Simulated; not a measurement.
# Sb: stress in a strained cell

Aim: deform Sb (zz strain of -2 %) and compute stress, forces and field gradients with LAPW, PAW and all-electron datasets made for the crystal.

Program: an electronic-structure code. Level of theory: DFT PBEsol, scalar-relativistic. These are calculated values, not measurements.

### Step 1. The system as given

Symmetry: I4/mmm, No. 139, tetragonal system. Conventional cell: a = 3.010 Å, b = 3.010 Å, c = 4.960 Å, α = 90.00°, β = 90.00°, γ = 90.00°. Sb (site symmetry 4/mmm) has 12 Sb at 3.01 to 3.27 Å as nearest neighbours.

Structure file:

```
Sb
1.0
    -1.50500    1.50500    2.48000
     1.50500   -1.50500    2.48000
     1.50500    1.50500   -2.48000
Sb
1
Direct
  0.00000 0.00000 0.00000
```

### Step 2. After the deformation

Space group I4/mmm before, I4/mmm after.

### Step 3. All-electron LAPW

File input.yaml:

```yaml
crystal:
  lattice:
    - [-1.505, 1.505, 2.4304]
    - [1.505, -1.505, 2.4304]
    - [1.505, 1.505, -2.4304]
  atoms:
    - { symbol: Sb, position: [0.0, 0.0, 0.0] }
kpoints:
  mp_grid: { grid: [13, 13, 15] }
  band_path:
    path:
      - [0.0, 0.0, 0.0]
      - [0.0, 0.0, 0.5]
      - [0.25, 0.25, 0.25]
      - [0.0, 0.5, 0.0]
      - [0.0, 0.0, 0.0]
      - [0.5, 0.5, -0.5]
      - [0.3458644303, 0.6541355697, -0.3458644303]
      - [-0.3458644303, 0.3458644303, 0.3458644303]
      - [0.0, 0.0, 0.0]
    npoints: 5
scf:
  occupations: { method: fermi_dirac, width: 0.03 }
hamiltonian:
  xc: pbesol
  pseudopotentials: { kind: all_electron, lapw: { basis_error: 0.00025 } }
output:
  forces: true
  stress: true
  eigenvalues: true
```

Launch:

```
$ dft run input.yaml --threads 1 --pin off --max-ram 3072MiB --backend cpu --events-out ev --progress --plain --runs-dir out
```

The program printed (excerpt; [...] marks lines left out):

```text
Warning: crystal.symmetry: narrowed to the stabiliser of the k-point mesh — unitary ops 16 → 4; excluded 12 operations that carry a point of the 13×13×15 mesh (shift [0, 0, 0]) off the mesh (the run samples exactly the mesh kpoints.mp_grid names, as under crystal.symmetry.detect: false, [...]
LAPW: plane waves up to 8.023 Å⁻¹, error target 2.5e-4 eV per atom; small_component_spin mean_spin; Sb in spheres of 1.505 Å, 23 of its electrons in bands, Dirac shells []
[...]
Pseudopotentials: kind: all_electron
Pseudopotential: Sb, LAPW, valence charge 23, Koelling and Harmon's equation, gaussian nucleus
Functional definition: PBEsol
[...]
Crystal: 1 atoms, lattice volume = 22.020 Å³
Basis set: ecut = 245.22029281616292 eV, 195 PW (Γ), FFT grids on a1+a3, a2+a3, a3, exchange–correlation at level 2
Bands: 16, of which v1, the nominal top of the filled ones, is band 12 counted from 1 (11 counted from 0)
Symmetry: 4 space group operations
k-points: 686 of 2535
[...]
SCF iter   1: F=—  HF=-176291.370827 eV  |F-HF|=—  |Δ(HF+E_count)|=         —  Δρ=6.90e-3  dr2=6.50e-3  ethr=2.82e-5  ⟨swp⟩=3.5  Hψ=79431  notcnv=0
[...]
SCF iter   7: F=-176291.360077 eV  HF=-176291.360077 eV  |F-HF|=5.53e-10  |Δ(HF+E_count)|=   7.48e-9  Δρ=8.53e-6  dr2=2.17e-8  ethr=1.53e-9  ⟨swp⟩=2.0  Hψ=30592  notcnv=0
[...]
NSCF: frozen V_eff on 41 k-points
SCF converged after 7 iterations
Free energy (F): -176291.360077 eV
[...]
E sigma→0 (E₀):  -176291.359125 eV
Entropy (-TS):   -0.001902 eV (-1.902 meV/atom)
Fermi energy:    18.696999 eV
[...]
--- Forces (eV/Å), atoms counted from 1 ---
  atom   1  Sb    -0.00000000     0.00000000     0.00000000
[...]
--- Stress (GPa, compression-positive) ---
       17.889672       0.124552      -0.023363
        0.124552      17.889672      -0.023363
       -0.023363      -0.023363      17.388912
  P = ⅓ Tr σ = 17.7228 GPa (177.228 kbar)
--- Band table (eV; the first three rows and the last of 686) ---
  k-point 0: bands = ["-125.6412", "-78.6785", "-78.6690", "-78.6677", "-10.7576", "-10.6539", "-10.6449", "-10.6436", "-10.5550", "3.9895", "25.4944", "25.5959", "25.5981", "28.9800", "29.7998", "30.6716"]
[...]
```

Wall time 30 s (1 thread of Intel Xeon 6975P-C (Granite Rapids), shared host); peak memory 0.87 GiB.

This run gives: pressure 17.72 GPa; no gap.

### Step 4. Frozen-core PAW

File input.yaml:

```yaml
crystal:
  lattice:
    - [-1.505, 1.505, 2.4304]
    - [1.505, -1.505, 2.4304]
    - [1.505, 1.505, -2.4304]
  atoms:
    - { symbol: Sb, position: [0.0, 0.0, 0.0] }
kpoints:
  mp_grid: { grid: [13, 13, 15] }
scf:
  occupations: { method: fermi_dirac, width: 0.03 }
hamiltonian:
  xc: pbesol
  pseudopotentials: { kind: paw }
output:
  forces: true
  stress: true
  eigenvalues: true
  efg: { contact_densities: true }
  write_density: true
  write_potential: true
  elf: true
  volumetric_format: npy
```

Launch:

```
$ dft run input.yaml --threads 1 --pin off --max-ram 3072MiB --backend cpu --events-out ev --progress --plain --runs-dir out
```

The program printed (excerpt; [...] marks lines left out):

```text
Warning: crystal.symmetry: narrowed to the stabiliser of the k-point mesh — unitary ops 16 → 4; excluded 12 operations that carry a point of the 13×13×15 mesh (shift [0, 0, 0]) off the mesh (the run samples exactly the mesh kpoints.mp_grid names, as under crystal.symmetry.detect: false, [...]
Sb: output.efg is read without spin–orbit coupling, which moves field gradients at and beside such atoms by some per cent and up to a factor of two; PAW files take it under magnetization.noncollinear and magnetization.spin_orbit
[...]
Pseudopotentials: kind: paw
Pseudopotential: Sb, paw, valence charge 15, recommended cutoff 420 eV (normal)
[... 1 set-up line as earlier in the session ...]
[...]
Crystal: 1 atoms, lattice volume = 22.020 Å³
Basis set: ecut = 420 eV, 413 PW (Γ), exchange–correlation on 48×48×48 points (8 copies of the dense FFT grid, shifted against one another)
Bands: 12, of which v1, the nominal top of the filled ones, is band 8 counted from 1 (7 counted from 0)
[... 1 set-up line as earlier in the session ...]
k-points: 686 of 2535
[...]
SCF iter   6: F=-6407.632918 eV  HF=-6407.632918 eV  |F-HF|=5.86e-9  |Δ(HF+E_count)|=   5.85e-8  Δρ=4.97e-6  dr2=5.13e-9  ethr=6.67e-10  ⟨swp⟩=9.4  Hψ=51856  notcnv=0
[...]
SCF converged after 6 iterations
Free energy (F): -6407.632918 eV
[...]
E sigma→0 (E₀):  -6407.631965 eV
Entropy (-TS):   -0.001907 eV (-1.907 meV/atom)
Fermi energy:    15.079992 eV
[...]
--- Forces (eV/Å), atoms counted from 1 ---
  atom   1  Sb    -0.00000000     0.00000000     0.00000000
[...]
--- Stress (GPa, compression-positive) ---
       17.873430       0.121583      -0.021323
        0.121583      17.873430      -0.021323
       -0.021322      -0.021322      17.371802
  P = ⅓ Tr σ = 17.7062 GPa (177.062 kbar)
--- PAW observables at the nuclei: V_zz in 10²¹ V/m², potentials from the cell's mean, atoms counted from 1 ---
  atom   1  Sb V_zz =    +2.877169   η = 0.2171   by run symmetry: allowed
            electrostatic potential = -8415.748774 V   contact ρ = 1348211.664016 e/Å³
--- Band table (eV; the first three rows and the last of 686) ---
  k-point 0: bands = ["-14.3678", "-14.2655", "-14.2563", "-14.2549", "-14.1654", "0.3700", "21.8808", "21.9834", "21.9857", "25.3706", "26.1616", "27.0345"]
[...]
```

It took 7.2 s on 1 thread of Intel Xeon 6975P-C (Granite Rapids), shared host; peak memory 0.52 GiB.

Read from it: pressure 17.71 GPa; no gap; Vzz Sb 2.9 (10²¹ V/m²).

The fields are shown in the conventional cell of this run's space group, carried over from its grid by interpolation.

Density in a lattice plane of the grid's cell (edges 3.01 and 4.86 Å, at 0.000 of the third edge), which holds Sb.

Ten even steps from '0' (0.09 e/Å³) to '9' (23.08 e/Å³):
```
65200000000025
22100000000012
00000000000000
00000000000000
00000000000000
00000000000000
00000000000000
00000000000000
00000000000000
00000000000000
00000000000000
00000000000000
00000000000000
00000000000000
00000000000000
00000000000000
00000000000000
22100000000012
65200000000025
97310000000137
```
Columns run along the first of these edges and rows up along the second, over one cell in 14 and 20 even steps from the bottom left corner. Atoms in the plane (fractional): Sb at (0.00, 0.00).

ELF in the same plane.

Ten even steps from '0' (0.00) to '9' (0.46):
```
00157899987510
12468888888642
56788876788876
88888754578888
88886544456888
77655554555567
44445566655444
23345778775433
22356899986532
22357899987532
22356899986532
23345778775433
44445566655444
77655554555567
88886544456888
88888754578888
56788876788876
12468888888642
00157899987510
00047899987400
```
Columns run along the first of these edges and rows up along the second, over one cell in 14 and 20 even steps from the bottom left corner. Atoms in the plane (fractional): Sb at (0.00, 0.00).

Both are smooth fields of the valence electrons: close to the nuclei they are not physical.

Maxima of ELF outside the ion cores: 0.46 on the Sb–Sb line, 1.3 Å from Sb.

### Step 5. Datasets made for this crystal

Changes to input.yaml since step 4:

```diff
@@ -13,3 +13,3 @@
   xc: pbesol
-  pseudopotentials: { kind: paw }
+  pseudopotentials: { kind: all_electron, datasets: crystal }
 output:
@@ -19,5 +19 @@
   efg: { contact_densities: true }
-  write_density: true
-  write_potential: true
-  elf: true
-  volumetric_format: npy
```

Launch:

```
$ dft run input.yaml --threads 1 --pin off --max-ram 3072MiB --backend cpu --events-out ev --progress --plain --runs-dir out
```

The program printed (excerpt; [...] marks lines left out):

```text
Warning: crystal.symmetry: narrowed to the stabiliser of the k-point mesh — unitary ops 16 → 4; excluded 12 operations that carry a point of the 13×13×15 mesh (shift [0, 0, 0]) off the mesh (the run samples exactly the mesh kpoints.mp_grid names, as under crystal.symmetry.detect: false, [...]
Sb: output.efg is read without spin–orbit coupling, which moves field gradients at and beside such atoms by some per cent and up to a factor of two; PAW files take it under magnetization.noncollinear and magnetization.spin_orbit
[...]
[... 1 set-up line as earlier in the session ...]
Pseudopotential: Sb, paw, valence charge 15, recommended cutoff 180 eV (normal), Koelling and Harmon's equation, gaussian nucleus
[... 1 set-up line as earlier in the session ...]
[...]
Crystal: 1 atoms, lattice volume = 22.020 Å³
Basis set: ecut = 180 eV, 129 PW (Γ), exchange–correlation on 30×30×30 points (8 copies of the dense FFT grid, shifted against one another)
Bands: 7, of which v1, the nominal top of the filled ones, is band 3 counted from 1 (2 counted from 0)
[...]
Past the cutoffs: a stress includes 0.0003 GPa for waves and charges beyond them, in addition to the slope of what the spheres take
In the spheres:  the bands' charges fall short by 9.8e-7 e at most (sound up to 1e-3), those of shells solved beside the bands by 1.1e-6 e (sound up to 5e-4)
Fermi energy:    18.696992 eV
[...]
  The terms above E_closure are by the made datasets' own strengths, without shells solved beside the bands.
--- Forces (eV/Å), atoms counted from 1 ---
  atom   1  Sb     0.00000000     0.00000000     0.00000000
[...]
--- Stress (GPa, compression-positive) ---
       17.890015       0.124492      -0.023352
        0.124492      17.890015      -0.023352
       -0.023352      -0.023352      17.391372
  P = ⅓ Tr σ = 17.7238 GPa (177.238 kbar)
  It holds what live shells' own plane waves past their cutoff add
--- PAW observables at the nuclei: V_zz in 10²¹ V/m², potentials from the cell's mean, atoms counted from 1 ---
  atom   1  Sb V_zz =    +2.976150   η = 0.2129   by run symmetry: allowed
            electrostatic potential = -8413.737342 V   contact ρ = 1348083.204548 e/Å³
--- Band table (eV; the first three rows and the last of 686) ---
  k-point 0: bands = ["3.9895", "25.4945", "25.5958", "25.5980", "28.9799"]
[...]
```

Run time: 8.5 s. Hardware: 1 thread of Intel Xeon 6975P-C (Granite Rapids), shared host; peak memory 0.5 GiB.

This run gives: pressure 17.72 GPa; no gap; Vzz Sb 3.0 (10²¹ V/m²).

### Step 6. Stress and forces compared

Stress (GPa, compression positive):

```
          method     xx     yy     zz     yz     xz    xy
            LAPW  17.89  17.89  17.39  -0.02  -0.02  0.12
             PAW  17.87  17.87  17.37  -0.02  -0.02  0.12
crystal datasets  17.89  17.89  17.39  -0.02  -0.02  0.12
```

| method | pressure (GPa) | Vzz Sb (10²¹ V/m²) | SCF cycles, all passes |
| --- | --- | --- | --- |
| LAPW | 17.72 | – | 7 |
| PAW | 17.71 | 2.88 | 6 |
| crystal datasets | 17.72 | 2.98 | 6 |

### Step 7. Outcome

| quantity | value |
| --- | --- |
| pressure | LAPW 17.72, PAW 17.71, crystal datasets 17.72 GPa |
| largest shear or deviatoric stress (LAPW) | 0.33 GPa |

What this shows: The largest part of the stress beyond the pressure is 0.33 GPa in size, in the zz component. No run of the undeformed cell stands beside it, so the pressure holds what the given cell had before the change. PAW: stress within 0.02 GPa of LAPW. Crystal datasets: stress within 0.01 GPa of LAPW. Spin-orbit coupling is left out, though the cell holds Sb; in elements this heavy it can shift bands and gaps by tenths of an eV. The k mesh doesn't keep the crystal's whole symmetry, which leaves small spurious terms.
